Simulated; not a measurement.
# NbRu: a listed cell, distorted in several ways

Aim: see how energy, forces, stress and gap of NbRu answer to moves of single atoms, distortions that keep the symmetry, other functionals. Nothing is relaxed unless a step says so.

Computed with an electronic-structure code (DFT PBE, scalar-relativistic, plane waves, PAW, unless a step's input says otherwise).

### Step 1. The structure to begin with

It takes space group C2/m (No. 12, monoclinic). Conventional cell: a = 4.658 Å, b = 3.274 Å, c = 4.237 Å, α = 90.00°, β = 90.20°, γ = 90.00°. Nb (site symmetry 2/m) is surrounded by 4 Ru at 2.68 Å and 4 Nb at 2.85 Å. Around Ru (site symmetry 2/m) lie 4 Nb at 2.68 Å and 4 Ru at 2.85 Å.

As a file:

```
CELL_PARAMETERS angstrom
2.32893 -1.63712 0.00000
2.32893 1.63712 0.00000
-0.01449 0.00000 4.23709
ATOMIC_POSITIONS crystal
Nb 0.00000 0.00000 0.00000
Ru 0.50000 0.50000 0.50000
```

The structure comes from the Materials Project (structure only).

### Step 2. A change within the space group

What differs from the listed cell: strain xx, yy, zz, yz, xz, xy = +3.8, -2.7, +8.7, +0.0, -1.0, +0.0 %.

input.yaml

```yaml
crystal:
  lattice:
    - [2.4172231116, -1.5923823738, -0.0238948552]
    - [2.4172231116, 1.5923823738, -0.0238948552]
    - [-0.0585082678, 0.0, 4.6076841708]
  atoms:
    - { symbol: Nb, position: [0.0, 0.0, 0.0] }
    - { symbol: Ru, position: [0.5, 0.5, 0.5] }
basis:
  ecutwfc: 420
kpoints:
  mp_grid: { grid: [16, 16, 10] }
hamiltonian:
  xc: pbe
scf:
  occupations: { method: gaussian, width: 0.1 }
output:
  forces: true
  stress: true
  eigenvalues: true
```

Log, cut to the lines that bear on the results:

```text
Warning: RAYON_NUM_THREADS=1 ignored (pool sized by the plan → 1); use --threads N
[...]
Pseudopotentials: kind: paw
Pseudopotential: Nb, paw, valence charge 13, recommended cutoff 420 eV (normal), Nb.paw
Pseudopotential: Ru, paw, valence charge 16, recommended cutoff 420 eV (normal), Ru.paw
Functional definition: PBE
[...]
Crystal: 2 atoms, lattice volume = 35.467 Å³
Basis set: ecut = 420 eV, 689 PW (Γ), exchange–correlation on 40×40×64 points (8 copies of the dense FFT grid, shifted against one another)
Bands: 19, of which v1, the nominal top of the filled ones, is band 15 counted from 1 (14 counted from 0)
Symmetry: 4 space group operations
Space group: C2/m (ITA 12), of the structure as read, at distance tolerance 3.3e-5 Å
k-points: 690 of 2560
[...]
SCF iter   1: F=—  HF=-10430.828756 eV  |F-HF|=—  |Δ(HF+E_count)|=         —  Δρ=7.49e-3  dr2=2.40e-2  ethr=1.77e-3  ⟨swp⟩=4.8  Hψ=52392  notcnv=0
[...]
SCF iter   6: F=-10430.826109 eV  HF=-10430.826109 eV  |F-HF|=1.89e-8  |Δ(HF+E_count)|=   6.71e-8  Δρ=1.09e-5  dr2=3.58e-8  ethr=3.45e-10  ⟨swp⟩=3.8  Hψ=57272  notcnv=0
[...]
SCF converged after 6 iterations
Free energy (F): -10430.826109 eV
[...]
E sigma→0 (E₀):  -10430.818487 eV
Entropy (-TS):   -0.015243 eV (-7.621 meV/atom)
Fermi energy:    17.832771 eV
[...]
--- Forces (eV/Å), atoms counted from 1 ---
  atom   1  Nb     0.00000000     0.00000000     0.00000000
  atom   2  Ru     0.00000000     0.00000000     0.00000000
[...]
--- Stress (GPa, compression-positive) ---
      -18.979190       0.000000       0.840199
        0.000000     -14.924494       0.000000
        0.840199       0.000000     -24.268709
  P = ⅓ Tr σ = -19.3908 GPa (-193.908 kbar)
--- Band table (eV; the first three rows and the last of 690) ---
  k-point 0: bands = ["-54.7701", "-37.2849", "-24.7475", "-24.6469", "-24.5282", "-13.3791", "-12.8533", "-12.7117", "11.2238", "13.3455", "15.1947", "16.1064", "16.1495", "17.4130", "17.7324", "17.8171", "19.3251", "19.7485", "20.7990"]
[...]
```

Run time: 14 s. Hardware: 1 thread of an x86-64 CPU, shared host; peak memory 0.68 GiB.

### Step 3. A change within the space group

The change: strain xx, yy, zz, yz, xz, xy = -3.8, +7.0, +3.5, +0.0, -1.8, +0.0 %.

input.yaml, as its differences from that of step 2:

```diff
@@ -2,5 +2,5 @@
   lattice:
-    - [2.4172231116, -1.5923823738, -0.0238948552]
-    - [2.4172231116, 1.5923823738, -0.0238948552]
-    - [-0.0585082678, 0.0, 4.6076841708]
+    - [2.2409461537, -1.7516091512, -0.0419207985]
+    - [2.2409461537, 1.7516091512, -0.0419207985]
+    - [-0.0902068329, 0.0, 4.3835696517]
   atoms:
```

Log, cut to the lines that bear on the results:

```text
Warning: RAYON_NUM_THREADS=1 ignored (pool sized by the plan → 1); use --threads N
[...]
[... 4 set-up lines as earlier in the session ...]
[...]
Crystal: 2 atoms, lattice volume = 34.400 Å³
Basis set: ecut = 420 eV, 679 PW (Γ), exchange–correlation on 40×40×60 points (8 copies of the dense FFT grid, shifted against one another)
Bands: 19, of which v1, the nominal top of the filled ones, is band 15 counted from 1 (14 counted from 0)
[... 2 set-up lines as earlier in the session ...]
k-points: 690 of 2560
[...]
SCF iter   1: F=—  HF=-10430.912083 eV  |F-HF|=—  |Δ(HF+E_count)|=         —  Δρ=6.31e-3  dr2=5.90e-3  ethr=1.77e-3  ⟨swp⟩=4.9  Hψ=52256  notcnv=0
[...]
SCF converged after 7 iterations
Free energy (F): -10430.911780 eV
[...]
E sigma→0 (E₀):  -10430.902434 eV
Entropy (-TS):   -0.018693 eV (-9.346 meV/atom)
Fermi energy:    18.401244 eV
[...]
--- Forces (eV/Å), atoms counted from 1 ---
  atom   1  Nb     0.00000000     0.00000000    -0.00000000
  atom   2  Ru     0.00000000     0.00000000     0.00000000
[...]
--- Stress (GPa, compression-positive) ---
       -7.197003       0.000000       2.068331
        0.000000     -16.277634       0.000000
        2.068332       0.000000     -20.449260
  P = ⅓ Tr σ = -14.6413 GPa (-146.413 kbar)
--- Band table (eV; the first three rows and the last of 690) ---
  k-point 0: bands = ["-54.0455", "-36.5907", "-24.0621", "-23.9250", "-23.7705", "-12.6717", "-12.1797", "-11.9958", "11.7734", "13.7828", "14.8533", "16.5548", "17.4040", "17.7395", "18.2248", "19.2411", "20.6557", "21.6135", "21.8576"]
[...]
```

Run time: 18 s. Hardware: 1 thread of an x86-64 CPU, shared host; peak memory 0.64 GiB.

### Step 4. One atom moved

What differs from the listed cell: atom 1 (Nb) moved by 0.04 Å.

input.yaml

```yaml
crystal:
  lattice:
    - [2.328933252, -1.637125, 0.0]
    - [2.328933252, 1.637125, 0.0]
    - [-0.0144865691, 0.0, 4.2370870204]
  atoms:
    - { symbol: Nb, position: [-0.0137436054, 0.0137436054, 0.0] }
    - { symbol: Ru, position: [0.5, 0.5, 0.5] }
basis:
  ecutwfc: 420
kpoints:
  mp_grid: { grid: [16, 16, 10] }
hamiltonian:
  xc: pbe
scf:
  occupations: { method: gaussian, width: 0.1 }
output:
  forces: true
  stress: true
  eigenvalues: true
  populations: true
```

Log, cut to the lines that bear on the results:

```text
Warning: RAYON_NUM_THREADS=1 ignored (pool sized by the plan → 1); use --threads N
[...]
[... 4 set-up lines as earlier in the session ...]
[...]
Crystal: 2 atoms, lattice volume = 32.310 Å³
Basis set: ecut = 420 eV, 625 PW (Γ), exchange–correlation on 40×40×60 points (8 copies of the dense FFT grid, shifted against one another)
Bands: 19, of which v1, the nominal top of the filled ones, is band 15 counted from 1 (14 counted from 0)
Symmetry: 2 space group operations
Space group: C2 (ITA 5), of the structure as read, at distance tolerance 3.2e-5 Å
k-points: 690 of 2560 (time reversal used)
[...]
SCF converged after 6 iterations
Free energy (F): -10431.116692 eV
[...]
E sigma→0 (E₀):  -10431.110009 eV
Entropy (-TS):   -0.013366 eV (-6.683 meV/atom)
Fermi energy:    19.981835 eV
[...]
--- Forces (eV/Å), atoms counted from 1 ---
  atom   1  Nb     0.00000000    -0.15797038    -0.00000000
  atom   2  Ru     0.00000000     0.15797244    -0.00000000
[...]
--- Stress (GPa, compression-positive) ---
       -3.337744       0.000000       0.222050
        0.000000      -1.942682      -0.000000
        0.222050      -0.000000      -2.178415
  P = ⅓ Tr σ = -2.4863 GPa (-24.863 kbar)
--- Band table (eV; the first three rows and the last of 690) ---
  k-point 0: bands = ["-52.6843", "-35.0534", "-22.7569", "-22.5787", "-22.3949", "-11.1708", "-10.6249", "-10.4411", "12.9801", "14.8198", "16.4646", "17.4936", "18.3625", "19.3581", "19.7443", "20.6862", "22.5555", "22.7628", "22.9727"]
[...]
--- Löwdin populations: 2 sites ---
  site symbol       q [e]
     0     Nb     12.9082
     1     Ru     15.9418
  spilling = 0.005173 (of n_electrons = 29.000000)
```

Run time: 26 s. Hardware: 1 thread of an x86-64 CPU, shared host; peak memory 0.73 GiB.

Per atom:

```csv
atom,Löwdin electrons
Nb1,12.91
Ru2,15.94
```

Sizes of the forces (eV/Å): Nb1 0.16, Ru2 0.16.

### Step 5. A change within the space group

The change: strain xx, yy, zz, yz, xz, xy = +4.0, +4.2, +5.6, +0.0, +0.2, +0.0 %.

input.yaml

```yaml
crystal:
  lattice:
    - [2.4212521661, -1.706211675, 0.0057757545]
    - [2.4212521661, 1.706211675, 0.0057757545]
    - [-0.0045528409, 0.0, 4.4739889999]
  atoms:
    - { symbol: Nb, position: [0.0, 0.0, 0.0] }
    - { symbol: Ru, position: [0.5, 0.5, 0.5] }
basis:
  ecutwfc: 420
kpoints:
  mp_grid: { grid: [16, 16, 10] }
hamiltonian:
  xc: pbe
scf:
  occupations: { method: gaussian, width: 0.1 }
output:
  forces: true
  stress: true
  eigenvalues: true
  populations: true
```

Log, cut to the lines that bear on the results:

```text
Warning: RAYON_NUM_THREADS=1 ignored (pool sized by the plan → 1); use --threads N
[...]
[... 4 set-up lines as earlier in the session ...]
[...]
Crystal: 2 atoms, lattice volume = 36.966 Å³
Basis set: ecut = 420 eV, 715 PW (Γ), exchange–correlation on 40×40×60 points (8 copies of the dense FFT grid, shifted against one another)
Bands: 19, of which v1, the nominal top of the filled ones, is band 15 counted from 1 (14 counted from 0)
[... 2 set-up lines as earlier in the session ...]
k-points: 690 of 2560
[...]
SCF iter   1: F=—  HF=-10430.684940 eV  |F-HF|=—  |Δ(HF+E_count)|=         —  Δρ=7.33e-3  dr2=2.29e-2  ethr=1.77e-3  ⟨swp⟩=4.7  Hψ=52220  notcnv=0
[...]
SCF converged after 6 iterations
Free energy (F): -10430.682571 eV
[...]
E sigma→0 (E₀):  -10430.674710 eV
Entropy (-TS):   -0.015721 eV (-7.861 meV/atom)
Fermi energy:    16.949063 eV
[...]
--- Forces (eV/Å), atoms counted from 1 ---
  atom   1  Nb     0.00000000     0.00000000     0.00000000
  atom   2  Ru     0.00000000     0.00000000    -0.00000000
[...]
--- Stress (GPa, compression-positive) ---
      -21.858234       0.000000      -0.052082
        0.000000     -24.011475       0.000000
       -0.052082       0.000000     -27.086419
  P = ⅓ Tr σ = -24.3187 GPa (-243.187 kbar)
--- Band table (eV; the first three rows and the last of 690) ---
  k-point 0: bands = ["-55.5585", "-38.2633", "-25.5619", "-25.4704", "-25.3356", "-14.3395", "-13.9303", "-13.8047", "10.5118", "12.6380", "14.0830", "14.9801", "15.6589", "16.4091", "16.7914", "17.4539", "18.9683", "19.3421", "19.5774"]
[...]
--- Löwdin populations: 2 sites ---
  site symbol       q [e]
     0     Nb     12.8736
     1     Ru     15.9606
  spilling = 0.005716 (of n_electrons = 29.000000)
```

It took 18 s on 1 thread of an x86-64 CPU, shared host; peak memory 0.67 GiB.

Per atom:

```csv
atom,Löwdin electrons
Nb1,12.87
Ru2,15.96
```

The Löwdin counts miss 0.17 of the 29 electrons, which the atomic orbitals do not span, so they are no charges.

(Continued in part 2 of 2.)
